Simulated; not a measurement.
# C₃H₉ClSi: single points with varied inputs, part 2 of 2

Gaussian basis; the settings change from run to run.

**7. B2GP-PLYP/def2-TZVPD**

Set apart from the defaults: finite nuclei.

in.yaml

```yaml
crystal:
  periodic: [false, false, false]
  atoms:
    - {symbol: C, position_ang: [0.083721, 0.997681, -1.145274]}
    - {symbol: C, position_ang: [-0.452123, 0.169162, 0.019042]}
    - {symbol: C, position_ang: [-0.748499, -1.268388, -0.399098]}
    - {symbol: Si, position_ang: [0.689631, 0.237738, 1.500771]}
    - {symbol: Cl, position_ang: [2.516681, -0.590452, 1.010822]}
    - {symbol: H, position_ang: [0.252507, 2.040428, -0.865018]}
    - {symbol: H, position_ang: [1.032276, 0.593436, -1.508959]}
    - {symbol: H, position_ang: [-0.620870, 0.986836, -1.982337]}
    - {symbol: H, position_ang: [-1.384977, 0.629591, 0.377079]}
    - {symbol: H, position_ang: [0.162166, -1.775414, -0.729351]}
    - {symbol: H, position_ang: [-1.177528, -1.854327, 0.417575]}
    - {symbol: H, position_ang: [-1.456955, -1.288917, -1.232713]}
    - {symbol: H, position_ang: [0.944158, 1.637452, 1.925591]}
    - {symbol: H, position_ang: [0.147112, -0.543927, 2.640571]}
basis:
  gaussian: {orbitals: def2-TZVPD, nuclear_model: gaussian}
hamiltonian: {xc: {name: B2GP-PLYP}}
```

Run with:

```console
$ dft run in.yaml --threads 4 --pin off --events-out ev --progress --plain --max-ram 10444MiB
```

The program printed (excerpt; [...] marks lines left out):

```text
Functional definition: B2GP-PLYP
  name "B2GP-PLYP"
  cite "Karton, Tarnopolsky, Lamère, Schatz & Martin, J. Phys. Chem. A 112, 12868 (2008) doi:10.1021/jp801805p"
  cite "Becke, Phys. Rev. A 38, 3098 (1988) doi:10.1103/PhysRevA.38.3098"
  cite "Lee, Yang & Parr, Phys. Rev. B 37, 785 (1988) doi:10.1103/PhysRevB.37.785"
[...]
1919 factors; integrals over basis functions are off by at most 8.5e-4 eV
[...]
mean field -23639.12111766 eV, -868.7216779024 hartree, gradient 3.0e-6 eV, S^2 0.000000; 0 other end points of the search recorded, 0 dependent functions left out
13 core orbitals not correlated: weight in the atoms' cores, before any rotation towards them, 1.000 or more for the frozen orbitals, at most 0.000 for the correlated occupied ones
reference -23639.12127760 eV, -868.7216837799 hartree; 16, 16 occupied and 252, 252 virtual orbitals, 1919 factors
second order -25.88031486 eV of doubles, -0.00000000 eV of singles
Total energy: -23648.43819095 eV, -869.0640740302 hartree
```

Wall time 8 s (4 threads of AMD EPYC 7B13, shared host); peak memory 1.1 GiB.

**8. B2GP-PLYP/def2-SVPD**

Set apart from the defaults: charge +1, multiplicity 2, atoms shaken by 0.15 Å, finite nuclei, a point charge of -1.00 e beside it, relativity set to none.

in.yaml

```yaml
crystal:
  periodic: [false, false, false]
  atoms:
    - {symbol: C, position_ang: [-0.126006, 0.572028, -1.021042]}
    - {symbol: C, position_ang: [-0.587889, 0.332629, -0.078129]}
    - {symbol: C, position_ang: [-0.674539, -1.368634, -0.319336]}
    - {symbol: Si, position_ang: [0.788870, 0.100397, 1.651736]}
    - {symbol: Cl, position_ang: [2.472094, -0.494776, 0.897994]}
    - {symbol: H, position_ang: [0.083361, 2.170405, -0.814190]}
    - {symbol: H, position_ang: [0.931730, 0.562058, -1.630786]}
    - {symbol: H, position_ang: [-0.770555, 0.867462, -2.064967]}
    - {symbol: H, position_ang: [-1.025796, 0.548366, 0.346856]}
    - {symbol: H, position_ang: [0.302995, -1.506220, -0.527318]}
    - {symbol: H, position_ang: [-1.261839, -1.962229, 0.346987]}
    - {symbol: H, position_ang: [-1.380334, -1.384851, -0.991630]}
    - {symbol: H, position_ang: [1.015542, 1.640817, 2.071057]}
    - {symbol: H, position_ang: [0.015054, -0.487173, 2.847822]}
basis:
  gaussian: {orbitals: def2-SVPD, nuclear_model: gaussian, point_charges: [{charge: -1.00, position_ang: [5.566, -0.983, 0.049]}]}
total_charge: 1
magnetization: {spin_polarized: true, initial_magnetization: 1}
hamiltonian: {xc: {name: B2GP-PLYP}, pseudopotentials: {relativity: none}}
output: {forces: true}
```

Same command.

The program printed (excerpt; [...] marks lines left out):

```text
Functional definition: B2GP-PLYP
  name "B2GP-PLYP"
  cite "Karton, Tarnopolsky, Lamère, Schatz & Martin, J. Phys. Chem. A 112, 12868 (2008) doi:10.1021/jp801805p"
  cite "Becke, Phys. Rev. A 38, 3098 (1988) doi:10.1103/PhysRevA.38.3098"
  cite "Lee, Yang & Parr, Phys. Rev. B 37, 785 (1988) doi:10.1103/PhysRevB.37.785"
[...]
1792 factors; integrals over basis functions are off by at most 9.8e-4 eV
[...]
mean field -23602.42145245 eV, -867.3729900816 hartree, gradient 8.6e-6 eV, S^2 0.815769; 4 other end points of the search recorded, 0 dependent functions left out
13 core orbitals not correlated: weight in the atoms' cores, before any rotation towards them, 1.000 or more for the frozen orbitals, at most 0.000 for the correlated occupied ones
reference -23602.42160549 eV, -867.3729957057 hartree; 16, 15 occupied and 154, 155 virtual orbitals, 1792 factors
[...]
Atom 4 at     2.472094    -0.494776     0.897994 Å, force     1.925841    -1.183989    -0.782399 eV/Å
Atom 5 at     0.083361     2.170405    -0.814190 Å, force    -0.372763    -1.597622    -0.569446 eV/Å
Atom 6 at     0.931730     0.562058    -1.630786 Å, force    -1.980675    -1.799632     2.209146 eV/Å
Atom 7 at    -0.770555     0.867462    -2.064967 Å, force     0.729810     0.169924     2.265284 eV/Å
Atom 8 at    -1.025796     0.548366     0.346856 Å, force   -46.886375    22.988207    41.992892 eV/Å
Atom 9 at     0.302995    -1.506220    -0.527318 Å, force     3.046604    -2.037116    -1.041827 eV/Å
Atom 10 at    -1.261839    -1.962229     0.346987 Å, force     0.672360    -0.372697     2.272496 eV/Å
Atom 11 at    -1.380334    -1.384851    -0.991630 Å, force    -3.112001     0.077451    -5.439153 eV/Å
Atom 12 at     1.015542     1.640817     2.071057 Å, force    -0.622021    -1.655182    -0.719145 eV/Å
Atom 13 at     0.015054    -0.487173     2.847822 Å, force     0.455280    -0.199877    -1.224609 eV/Å
Dipole moment:    -0.285975     0.006922    -0.441375 e Å
```

Wall time 25 s (4 threads of AMD EPYC 7B13, shared host); peak memory 1.1 GiB.

Largest force 67.009 eV/Å, ⟨S²⟩ 0.816.

**9. r2SCAN/ANO-RCC-VTZP**

This run has multiplicity 3, a grid of angular degree 47, high accuracy.

in.yaml

```yaml
crystal:
  periodic: [false, false, false]
  atoms:
    - {symbol: C, position_ang: [0.083721, 0.997681, -1.145274]}
    - {symbol: C, position_ang: [-0.452123, 0.169162, 0.019042]}
    - {symbol: C, position_ang: [-0.748499, -1.268388, -0.399098]}
    - {symbol: Si, position_ang: [0.689631, 0.237738, 1.500771]}
    - {symbol: Cl, position_ang: [2.516681, -0.590452, 1.010822]}
    - {symbol: H, position_ang: [0.252507, 2.040428, -0.865018]}
    - {symbol: H, position_ang: [1.032276, 0.593436, -1.508959]}
    - {symbol: H, position_ang: [-0.620870, 0.986836, -1.982337]}
    - {symbol: H, position_ang: [-1.384977, 0.629591, 0.377079]}
    - {symbol: H, position_ang: [0.162166, -1.775414, -0.729351]}
    - {symbol: H, position_ang: [-1.177528, -1.854327, 0.417575]}
    - {symbol: H, position_ang: [-1.456955, -1.288917, -1.232713]}
    - {symbol: H, position_ang: [0.944158, 1.637452, 1.925591]}
    - {symbol: H, position_ang: [0.147112, -0.543927, 2.640571]}
basis:
  gaussian: {orbitals: ANO-RCC-VTZP, final_grid: {core_spheres: 20, valence_spheres: 16, degree: 47}}
magnetization: {spin_polarized: true, initial_magnetization: 2}
hamiltonian: {xc: {name: r2SCAN}}
accuracy: high
```

The command is unchanged.

The program printed (excerpt; [...] marks lines left out):

```text
Functional definition: r2SCAN
  name "r2SCAN"
  cite "Furness, Kaplan, Ning, Perdew & Sun, J. Phys. Chem. Lett. 11, 8208 (2020) doi:10.1021/acs.jpclett.0c02405"
  cite "Furness, Kaplan, Ning, Perdew & Sun, J. Phys. Chem. Lett. 11, 9248 (2020) doi:10.1021/acs.jpclett.0c03077"
  parent r2scan
[...]
5396 factors; integrals over basis functions are off by at most 4.0e-9 eV
[...]
mean field -23708.38006605 eV, -871.2668973101 hartree, gradient 3.9e-8 eV, S^2 2.005795; 10 other end points of the search recorded, 0 dependent functions left out
reference -23708.38008652 eV, -871.2668980623 hartree; 30, 28 occupied and 254, 256 virtual orbitals, 5396 factors
Total energy: -23708.38008652 eV, -871.2668980623 hartree
Relativity: scalar
```

It took 2.2 min on 4 threads of AMD EPYC 7B13, shared host; peak memory 3.5 GiB.

⟨S²⟩ 2.006.

**10. revPBE0/def2-mTZVPP**

This run has density fitting with cc-pVTZ-jkfit, D4 dispersion.

Edit in.yaml of step 9 so:

```diff
@@ -18,5 +18,4 @@
 basis:
-  gaussian: {orbitals: ANO-RCC-VTZP, final_grid: {core_spheres: 20, valence_spheres: 16, degree: 47}}
-magnetization: {spin_polarized: true, initial_magnetization: 2}
-hamiltonian: {xc: {name: r2SCAN}}
-accuracy: high
+  gaussian: {orbitals: def2-mTZVPP, fitting: {mean_field: cc-pVTZ-jkfit}}
+hamiltonian: {xc: {name: revPBE0}, dispersion: d4}
+output: {forces: true}
```

The command is unchanged.

The program printed (excerpt; [...] marks lines left out):

```text
Functional definition: revPBE0
  name "revPBE0"
  cite "Zhang & Yang, Phys. Rev. Lett. 80, 890 (1998) doi:10.1103/PhysRevLett.80.890"
  cite "Adamo & Barone, J. Chem. Phys. 110, 6158 (1999) doi:10.1063/1.478522"
  cite "Perdew, Burke & Ernzerhof, Phys. Rev. Lett. 77, 3865 (1996) doi:10.1103/PhysRevLett.77.3865"
[...]
749 factors; integrals over basis functions are off by at most 2.4e-1 eV
[...]
mean field -23656.51071979 eV, -869.3607339935 hartree, gradient 8.0e-5 eV, S^2 0.000000; 0 other end points of the search recorded, 0 dependent functions left out
[...]
reference -23656.51075965 eV, -869.3607354582 hartree; 29, 29 occupied and 127, 127 virtual orbitals, 749 factors
Total energy: -23657.27302490 eV, -869.3887481894 hartree
Atom 0 at     0.083721     0.997681    -1.145274 Å, force     0.056940     0.050595    -0.093095 eV/Å
[...]
Atom 4 at     2.516681    -0.590452     1.010822 Å, force     0.241304    -0.112881    -0.074776 eV/Å
Atom 5 at     0.252507     2.040428    -0.865018 Å, force     0.004959     0.028480     0.009147 eV/Å
Atom 6 at     1.032276     0.593436    -1.508959 Å, force     0.019245    -0.009187    -0.009162 eV/Å
Atom 7 at    -0.620870     0.986836    -1.982337 Å, force    -0.018204     0.004373    -0.018286 eV/Å
Atom 8 at    -1.384977     0.629591     0.377079 Å, force    -0.031331     0.008489    -0.009157 eV/Å
Atom 9 at     0.162166    -1.775414    -0.729351 Å, force     0.019024    -0.010431    -0.008572 eV/Å
Atom 10 at    -1.177528    -1.854327     0.417575 Å, force    -0.011252    -0.015522     0.023508 eV/Å
Atom 11 at    -1.456955    -1.288917    -1.232713 Å, force    -0.020326    -0.001672    -0.016405 eV/Å
Atom 12 at     0.944158     1.637452     1.925591 Å, force     0.005231    -0.004489    -0.001108 eV/Å
Atom 13 at     0.147112    -0.543927     2.640571 Å, force     0.006491    -0.000499    -0.002165 eV/Å
Dipole moment:    -0.392798     0.112386    -0.094980 e Å
```

It took 1.4 s on 4 threads of AMD EPYC 7B13, shared host.

Largest force 0.278 eV/Å, dipole 2.01 D.

**11. All runs side by side**

```tsv
level	charge	multiplicity	geometry	functions	energy (eV)	time
PBEsol/cc-pVDZ	0	1	shaken	123	-23597.409	1.2 s
B3LYP5/def2-SVP	0	1	shaken	123	-23645.405	1.6 s
wB97X/def2-TZVPD	0	1	relaxed	281	-23660.809	9.5 s
PBE0/def2-mTZVPP	0	1	relaxed	156	-23650.063	6 s
B97M-V/cc-pVTZ-DK	0	3	shaken	284	-23705.324	40 s
B2GP-PLYP/def2-TZVPD	0	1	relaxed	281	-23648.438	8 s
B2GP-PLYP/def2-SVPD	1	2	shaken, point charge	183	-23610.360	25 s
r2SCAN/ANO-RCC-VTZP	0	3	relaxed	284	-23708.380	2.2 min
revPBE0/def2-mTZVPP	0	1	relaxed	156	-23657.273	1.4 s
```

**12. Summary of results**

The summary covers parts 1 to 2.

| quantity | value |
| --- | --- |
| runs | 9 |
| quickest | PBEsol/cc-pVDZ, 1.2 s |
| slowest | r2SCAN/ANO-RCC-VTZP, 2.2 min |
| spread of total energies, same state and geometry | 12.4 eV |

r2SCAN/ANO-RCC-VTZP took 108 times as long as PBEsol/cc-pVDZ. The jobs differ in tasks and options as well as level. Total energies at one charge and spin differ by 12 eV between levels, so only differences within one level mean anything. At the PBE0-D4/def2-TZVP geometry and in the same state, runs without warnings or point charges leave forces up to 0.28 eV/Å (revPBE0/def2-mTZVPP), against 5.7 eV/Å where the atoms were moved.
